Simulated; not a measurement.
# TaRu: the cost of one run

Method: DFT PBEsol, scalar-relativistic, plane waves, PAW.

1 further run of the same task is left out (set aside as unsound or not needed).

## 1. The starting structure

It takes space group P4/mmm (No. 123, tetragonal). The conventional cell has a = 3.053 Å, b = 3.053 Å, c = 3.389 Å, α = 90.00°, β = 90.00°, γ = 90.00°. Around Ta (site symmetry 4/mmm) lie 8 Ru at 2.74 Å and 4 Ta at 3.05 Å. Ru (site symmetry 4/mmm) has 8 Ta at 2.74 Å and 4 Ru at 3.05 Å as nearest neighbours.

As a file:

```cif
data_structure
_symmetry_space_group_name_H-M 'P 1'
_symmetry_Int_Tables_number 1
_cell_length_a 3.0530
_cell_length_b 3.0530
_cell_length_c 3.3890
_cell_angle_alpha 90.000
_cell_angle_beta 90.000
_cell_angle_gamma 90.000
_cell_volume 31.59
loop_
_atom_site_label
_atom_site_type_symbol
_atom_site_fract_x
_atom_site_fract_y
_atom_site_fract_z
_atom_site_occupancy
Ta1 Ta 0.50000 0.50000 0.50000 1
Ru1 Ru 0.00000 0.00000 0.00000 1
```

The structure comes from the Crystallography Open Database.

## 2. A distortion that keeps the symmetry

The change: strain xx, yy, zz, yz, xz, xy = -1.8, -1.8, +4.2, +0.0, +0.0, +0.0 %.

input.yaml

```yaml
crystal:
  lattice:
    - [2.9983513, 0.0, 0.0]
    - [0.0, 2.9983513, 0.0]
    - [0.0, 0.0, 3.5316769]
  atoms:
    - { symbol: Ta, position: [0.5, 0.5, 0.5] }
    - { symbol: Ru, position: [0.0, 0.0, 0.0] }
basis:
  ecutwfc: 420
kpoints:
  mp_grid: { grid: [14, 14, 12] }
hamiltonian:
  xc: pbesol
scf:
  occupations: { method: gaussian, width: 0.1 }
output:
  forces: true
  stress: true
  eigenvalues: true
```

On the command line:

```sh
dft run input.yaml --threads 1 --pin off --max-ram 1331MiB --backend cpu --events-out ev --progress --plain --runs-dir out
```

Q: Estimate wall time and peak memory on 1 thread of an Arm CPU, shared host.

About 6.3 s, with a peak of 0.4 GiB.
